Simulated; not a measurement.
# TlBi2: elastic constants, part 2 of 3

The task, for TlBi2: find the equilibrium cell, relax to small forces and stress and compute the elastic constants.

DFT PBEsol, scalar-relativistic, plane waves, PAW.

## Step 4: Tight relaxation for the response runs, with the smearing for a metal

The response runs start from a cell at rest, found with their own mesh and filling of the bands.

The input, input.yaml:

```yaml
crystal:
  lattice:
    - [5.6502376689, 0.0, 0.0]
    - [-2.8251188344, 4.8932493586, 0.0]
    - [0.0, 0.0, 3.3212498822]
  atoms:
    - { symbol: Tl, position: [0.0, 0.0, 0.0] }
    - { symbol: Bi, position: [0.6666666667, 0.3333333333, 0.5] }
    - { symbol: Bi, position: [0.3333333333, 0.6666666667, 0.5] }
basis:
  ecutwfc: 420
kpoints:
  mp_grid: { grid: [9, 9, 12] }
hamiltonian:
  xc: pbesol
scf:
  occupations: { method: fermi_dirac, width: 0.15 }
output:
  forces: true
  stress: true
  eigenvalues: true
relax:
  adjacent_minimum: "off"
  f_tol: 0.001
  max_steps: 60
  cell: { stress_tol: 0.01 }
```

Started as:

```console
$ dft run input.yaml --threads 2 --pin off --max-ram 5120MiB --backend cpu --events-out ev --progress --plain --runs-dir out
```

Output:

```text
Warning: RAYON_NUM_THREADS=2 ignored (pool sized by the plan → 2); use --threads N
band count auto-derived: 27 (N_el = 43.0; filled up to band 22; 26 by the electrons, moments and atoms)
Engine: dft, aarch64-unknown-linux-gnu
Pseudopotentials: kind: paw
Pseudopotential: Tl, paw, valence charge 13, recommended cutoff 420 eV (normal), Tl.paw
Pseudopotential: Bi, paw, valence charge 15, recommended cutoff 420 eV (normal), Bi.paw
Functional definition: PBEsol
  exchange = pbesol_x
  correlation = pbesol_c
Crystal: 3 atoms, lattice volume = 91.826 Å³
Basis set: ecut = 420 eV, 1799 PW (Γ), exchange–correlation on 80×80×48 points (8 copies of the dense FFT grid, shifted against one another)
Bands: 27, of which v1, the nominal top of the filled ones, is band 22 counted from 1 (21 counted from 0)
Symmetry: 24 space group operations
Space group: P6/mmm (ITA 191), of the structure as read, at distance tolerance 4.5e-5 Å
k-points: 84 of 972
Non-local potential: Tl, projectors of the file, l = 0: 2, l = 1: 2, l = 2: 2, l = 3: 1
Non-local potential: Bi, projectors of the file, l = 0: 2, l = 1: 2, l = 2: 2, l = 3: 2
PAW form: soft (Blöchl's): semilocal exchange-correlation on the pseudo side does not see the compensation charge
PAW frozen core: Tl, regenerated for the run's functional, and the local potential with it (the file was generated under x = pbe(κ = 0.804, μ = 0.2195149727645171), c = pbe(β = 0.06672455060314922))
PAW frozen core: Bi, regenerated for the run's functional, and the local potential with it (the file was generated under x = pbe(κ = 0.804, μ = 0.2195149727645171), c = pbe(β = 0.06672455060314922))
PAW one-centre angular grid: Tl, 590 points (default); XC on 64 Gauss nodes
PAW one-centre angular grid: Bi, 590 points (default); XC on 64 Gauss nodes
Initial density: superposition of atomic densities (neutral atoms: chi_scale 0, normalization atom), corrected by the library's trained network
Initial wavefunctions: pseudopotential atomic-orbital guess
Functional: x = pbesol(κ = 0.804, μ = 0.12345679012345678), c = pbesol(β = 0.046)
SCF iter   1: F=—  HF=-35779.826852 eV  |F-HF|=—  |Δ(HF+E_count)|=         —  Δρ=1.99e-3  dr2=4.06e-3  ethr=1.77e-3  ⟨swp⟩=6.2  Hψ=10370  notcnv=0
preconditioner: auto → Kerker (q_TF=auto, 2.404 Å⁻¹)  [metal: Δε(μ)=0.065 eV  Ē_g=17.909 eV  σ=0.150 eV  W_gap=0.11  n_scr=26 (ndim 8)  ℏωp=25.4 eV  f_vac=0.000  D(μ)=1.41/eV (n_scr^D=6)]
SCF iter   2: F=—  HF=-35779.824077 eV  |F-HF|=—  |Δ(HF+E_count)|=   2.78e-3  Δρ=1.04e-3  dr2=1.11e-3  ethr=9.43e-6  ⟨swp⟩=2.3  Hψ=4512  notcnv=0
SCF iter   3: F=—  HF=-35779.823780 eV  |F-HF|=—  |Δ(HF+E_count)|=   2.97e-4  Δρ=2.75e-4  dr2=6.07e-5  ethr=2.58e-6  ⟨swp⟩=2.0  Hψ=4070  notcnv=0
SCF iter   4: F=—  HF=-35779.823764 eV  |F-HF|=—  |Δ(HF+E_count)|=   1.61e-5  Δρ=1.27e-4  dr2=1.74e-5  ethr=1.41e-7  ⟨swp⟩=2.8  Hψ=4269  notcnv=0
SCF iter   5: F=—  HF=-35779.823763 eV  |F-HF|=—  |Δ(HF+E_count)|=   9.58e-7  Δρ=2.50e-5  dr2=8.90e-7  ethr=4.04e-8  ⟨swp⟩=2.5  Hψ=3244  notcnv=0
SCF iter   6: F=-35779.823763 eV  HF=-35779.823763 eV  |F-HF|=1.85e-8  |Δ(HF+E_count)|=   1.36e-7  Δρ=3.81e-6  dr2=2.71e-8  ethr=2.33e-10  ⟨swp⟩=4.0  Hψ=10495  notcnv=0
SCF 1 converged in 6 iterations: F = -35779.823763 eV  dr2 = 2.71e-8
relax step   1: F+E_penalty+E_count = -35779.82376270 eV  Δ(F+E_penalty+E_count) = +0.000e0 eV  max|allowed force component| = 9.252e-17 eV/Å  Δτ_max = 0.0000 Å  P = +0.052 GPa  Ω = 91.826 Å³  (6 SCF iters, dr2 threshold 1.00e-7 eV, accepted)
Crystal: 3 atoms, lattice volume = 91.948 Å³
Initial density: handed on by an earlier stage of this run
Initial wavefunctions: those handed on with the density
iter 1 solved again at ethr=3.95e-9 eV; its pass at ethr=3.10e-3 eV (dr2=1.70e-6 eV) is discarded
SCF iter   1: F=—  HF=-35779.823760 eV  |F-HF|=—  |Δ(HF+E_count)|=         —  Δρ=1.84e-5  dr2=4.34e-7  ethr=3.95e-9  ⟨swp⟩=3.0  Hψ=13206  notcnv=0
preconditioner: auto → Kerker (q_TF=auto, 2.404 Å⁻¹)  [metal: Δε(μ)=0.073 eV  Ē_g=17.938 eV  σ=0.150 eV  W_gap=0.12  n_scr=26 (ndim 8)  ℏωp=25.4 eV  f_vac=0.000  D(μ)=1.41/eV (n_scr^D=6)]
SCF iter   2: F=—  HF=-35779.823761 eV  |F-HF|=—  |Δ(HF+E_count)|=   8.06e-7  Δρ=1.14e-5  dr2=1.96e-7  ethr=1.01e-9  ⟨swp⟩=1.0  Hψ=2269  notcnv=0
SCF iter   3: F=-35779.823761 eV  HF=-35779.823761 eV  |F-HF|=4.62e-9  |Δ(HF+E_count)|=   3.46e-8  Δρ=1.71e-6  dr2=7.61e-9  ethr=2.79e-11  ⟨swp⟩=4.1  Hψ=10812  notcnv=0
SCF 2 converged in 3 iterations: F = -35779.823761 eV  dr2 = 7.61e-9
relax step   2: F+E_penalty+E_count = -35779.82376071 eV  Δ(F+E_penalty+E_count) = +1.991e-6 eV  max|allowed force component| = 1.357e-16 eV/Å  Δτ_max = 0.0000 Å  P = -0.012 GPa  Ω = 91.948 Å³  energy of the carried Pulay correction = -2.454e-5 eV  (3 SCF iters, dr2 threshold 1.20e-8 eV, accepted)
Crystal: 3 atoms, lattice volume = 91.926 Å³
iter 1 solved again at ethr=4.29e-10 eV; its pass at ethr=3.10e-3 eV (dr2=1.84e-7 eV) is discarded
SCF iter   1: F=—  HF=-35779.823766 eV  |F-HF|=—  |Δ(HF+E_count)|=         —  Δρ=6.26e-6  dr2=1.01e-7  ethr=4.29e-10  ⟨swp⟩=3.0  Hψ=12980  notcnv=0
SCF iter   2: F=—  HF=-35779.823767 eV  |F-HF|=—  |Δ(HF+E_count)|=   8.89e-7  Δρ=4.13e-6  dr2=4.96e-8  ethr=2.34e-10  ⟨swp⟩=1.0  Hψ=2269  notcnv=0
SCF iter   3: F=-35779.823767 eV  HF=-35779.823767 eV  |F-HF|=4.58e-10  |Δ(HF+E_count)|=   1.54e-8  Δρ=7.02e-7  dr2=9.93e-10  ethr=2.60e-12  ⟨swp⟩=4.0  Hψ=9852  notcnv=0
SCF 3 converged in 3 iterations: F = -35779.823767 eV  dr2 = 9.93e-10
relax step   3: F+E_penalty+E_count = -35779.82376661 eV  Δ(F+E_penalty+E_count) = -5.903e-6 eV  max|allowed force component| = 1.295e-16 eV/Å  Δτ_max = 0.0000 Å  P = -0.001 GPa  Ω = 91.926 Å³  energy of the carried Pulay correction = -2.012e-5 eV  (3 SCF iters, dr2 threshold 1.12e-9 eV, accepted)
Initial wavefunctions: pseudopotential atomic-orbital guess (no wavefunctions were taken with the density)
iter 1 solved again at ethr=1.54e-7 eV; its pass at ethr=3.10e-3 eV (dr2=6.62e-5 eV) is discarded
SCF iter   1: F=—  HF=-35779.823785 eV  |F-HF|=—  |Δ(HF+E_count)|=         —  Δρ=1.97e-5  dr2=8.69e-9  ethr=1.54e-7  ⟨swp⟩=3.1  Hψ=17089  notcnv=0
eigensolver tolerance schedule: the retry pair's looser diagonalisation over-reported the residual by 7618.24 of it (diagonalisation noise at 0.61 of the residual, at the tolerance the schedule requests for it); recorded, not acted on — ethr = c·dr2/N_el stays at c = 1.0e-1
SCF iter   2: F=—  HF=-35779.823785 eV  |F-HF|=—  |Δ(HF+E_count)|=   8.42e-7  Δρ=1.00e-5  dr2=2.52e-9  ethr=2.02e-11  ⟨swp⟩=3.2  Hψ=5157  notcnv=0
SCF iter   3: F=—  HF=-35779.823785 eV  |F-HF|=—  |Δ(HF+E_count)|=   6.99e-8  Δρ=2.78e-7  dr2=1.11e-10  ethr=5.85e-12  ⟨swp⟩=1.0  Hψ=2273  notcnv=0
SCF iter   4: F=—  HF=-35779.823785 eV  |F-HF|=—  |Δ(HF+E_count)|=  5.82e-11  Δρ=1.77e-7  dr2=4.56e-11  ethr=1.00e-12  ⟨swp⟩=1.2  Hψ=2661  notcnv=0
SCF iter   5: F=—  HF=-35779.823785 eV  |F-HF|=—  |Δ(HF+E_count)|=  1.46e-11  Δρ=4.67e-8  dr2=1.77e-12  ethr=1.00e-12  ⟨swp⟩=1.0  Hψ=2268  notcnv=0
SCF iter   6: F=-35779.823785 eV  HF=-35779.823785 eV  |F-HF|=0.00e0  |Δ(HF+E_count)|=  7.28e-12  Δρ=1.64e-8  dr2=1.10e-13  ethr=1.00e-12  ⟨swp⟩=5.5  Hψ=9682  notcnv=0
SCF 4 converged in 6 iterations: F = -35779.823785 eV  dr2 = 1.10e-13
relax step   4: F+E_penalty+E_count = -35779.82378546 eV  Δ(F+E_penalty+E_count) = -1.885e-5 eV  max|allowed force component| = 9.252e-17 eV/Å  Δτ_max = 0.0000 Å  P = -0.001 GPa  Ω = 91.926 Å³  stress off target by 3.37e-3 GPa  SCF on the basis re-selected at this cell (its energy is not comparable with the rows above)  (6 SCF iters)
basis re-selected at this cell: Δ(F+E_penalty+E_count) = -1.885e-5 eV, ΔP = -0.000 GPa vs the last step (what re-selecting the basis moved, of the pressure what is left beyond the Pulay correction that the steps carried, after the strain that the cell walked since its last selection, with what the two solves' SCF thresholds leave and, on support functions, any second-order correction that the steps lacked; it is no measure of the basis error at this ecutwfc). This SCF's stress stands 3.37e-3 GPa from its target on what of the cell is left free (relax.cell.stress_tol is 1.00e-2 GPa) and its largest allowed force component is 9.25e-17 eV/Å (relax.f_tol is 1.00e-3 eV/Å): within both
SCF converged after 6 iterations
Free energy (F): -35779.823785 eV
Harris-Foulkes:  -35779.823785 eV  (|F-HF|=0.00e0)
Internal energy: -35779.718448 eV  (E = F + TS)
E sigma→0 (E₀):  -35779.771117 eV
Entropy (-TS):   -0.105338 eV (-35.113 meV/atom)
Fermi energy:    10.998805 eV
--- Per-component energies (eV) ---
  E_band       = -168.308817
  E_kinetic    = 938.733149
  E_local      = -3728.846119  (includes V_loc(G=0)·N_el)
  E_nonlocal   = 1442.531163
  E_hartree    = 1228.627234
  E_xc         = -530.099921
  E_vxc        = -431.395139  (∫ρ·V_xc dr)
  E_paw        = -31035.480120  (= ΣΔE_a)
  E_vpaw       = -846.585463  (= ΣTr[D̂ρ^β])
  E_aug_tail   = -0.000882  (compensation charges beyond the density's cutoff)
  E_ewald      = -4095.400722
  E_core_change = 0.217769  (= ΣΔE_core)
  E_smearing   = -0.105338  (= −TS)
  E_closure    = 0.000000  (closes the sum)
  Σ components = -35779.823785   (vs F -35779.823785, Δ=0.00e0)
--- Forces (eV/Å), atoms counted from 1 ---
  atom   1  Tl    -0.00000000     0.00000000     0.00000000
  atom   2  Bi    -0.00000000    -0.00000000     0.00000000
  atom   3  Bi     0.00000000     0.00000000     0.00000000
  max |Σ_I F_I| component: 5.55e-17 eV/Å
--- Stress (GPa, compression-positive) ---
        0.000089      -0.000000       0.000000
        0.000000       0.000089       0.000000
        0.000000       0.000000      -0.003371
  P = ⅓ Tr σ = -0.0011 GPa (-0.011 kbar)
--- Band table (eV; the first three rows and the last of 84) ---
  k-point 0: bands = ["-11.9877", "-11.8806", "-11.8704", "-11.8704", "-11.7931", "-11.7931", "-11.7799", "-11.7799", "-11.7379", "-11.7379", "-2.0541", "-0.7539", "-0.4215", "-0.4215", "-0.2441", "-0.2441", "1.0567", "4.9387", "7.7295", "7.7295", "8.9940", "8.9940", "13.5163", "16.8137", "17.7302", "17.7302", "17.8591"]
  k-point 1: bands = ["-11.9725", "-11.8698", "-11.8698", "-11.8640", "-11.7987", "-11.7987", "-11.7794", "-11.7794", "-11.7426", "-11.7426", "-1.9701", "-0.7082", "-0.4170", "-0.4170", "-0.2648", "-0.2648", "1.1346", "4.9962", "7.8084", "7.8084", "9.1117", "9.1117", "12.5644", "15.8643", "17.6883", "17.6883", "18.9093"]
  k-point 2: bands = ["-11.9309", "-11.8684", "-11.8684", "-11.8187", "-11.8143", "-11.8143", "-11.7782", "-11.7782", "-11.7555", "-11.7555", "-1.7233", "-0.5832", "-0.4048", "-0.4048", "-0.3205", "-0.3205", "1.3636", "5.1566", "8.0368", "8.0368", "9.4590", "9.4590", "10.9025", "14.0478", "17.0642", "17.3753", "17.3753"]
  k-point 83: bands = ["-11.9289", "-11.8867", "-11.8465", "-11.8465", "-11.8437", "-11.8437", "-11.8005", "-11.7011", "-11.6650", "-11.6650", "-0.6303", "-0.6303", "-0.3597", "-0.3597", "-0.1011", "1.1662", "1.1662", "6.3173", "7.1737", "7.1737", "7.2505", "11.6441", "11.6441", "12.3038", "14.2372", "14.2372", "15.8880"]
--- Relaxed structure (3 steps of the walk, 3 accepted, 1 SCFs on fresh bases) ---
  F+E_penalty+E_count = -35779.82378546 eV   max|allowed force component| = 9.252e-17 eV/Å   (the final SCF, on the basis selected at the relaxed cell)
  cell:  # Å, volume = 91.9260 Å³
    - [5.653742907784418, -2.888541302335922e-11, 4.824089154514171e-34]
    - [-2.8268714538671933, 4.896284984621849, -8.330571567594113e-34]
    - [2.835633910475562e-34, -4.017148039840378e-34, 3.3207458297789603]
  atoms:
    - { symbol: Tl, position: [2.701859855315276e-35, -6.559819468198351e-36, -4.1074909316086877e-35] }
    - { symbol: Bi, position: [0.6666666666666665, 0.33333333333333337, 0.49999999999999994] }
    - { symbol: Bi, position: [0.3333333333333333, 0.6666666666666666, 0.49999999999999994] }
```

Wall time 24 s (2 threads of Arm Neoverse V1, shared host); peak memory 0.48 GiB.

The steps of the relaxation:

| step | E - E(step 1) (eV/cell) | largest force component (eV/Å) | pressure (GPa) | volume (Å³) |
| --- | --- | --- | --- | --- |
| 1 | 0.0000 | 0.0000 | 0.05 | 91.83 |
| 2 | 0.0000 | 0.0000 | -0.01 | 91.95 |
| 3 | 0.0000 | 0.0000 | 0.00 | 91.93 |
| 4 | 0.0000 | 0.0000 | 0.00 | 91.93 |

Step 1 is the start. Step 4 repeats the geometry before it on a plane-wave basis chosen anew for that cell, so its energy need not be comparable with the rows above.

|  | before | after | change |
| --- | --- | --- | --- |
| a (Å) | 5.650 | 5.654 | +0.1 % |
| b (Å) | 5.650 | 5.654 | +0.1 % |
| c (Å) | 3.321 | 3.321 | 0.0 % |
| volume (Å³/atom) | 30.61 | 30.64 | +0.1 % |
| shortest distance (Å) | 3.262 | 3.264 | +0.1 % |
| space group (0.01 Å) | P6/mmm | P6/mmm | same |

Forces and stress were held to the start's 24 operations: a distortion of lower symmetry was not tested.

[end of part 2 of 3]
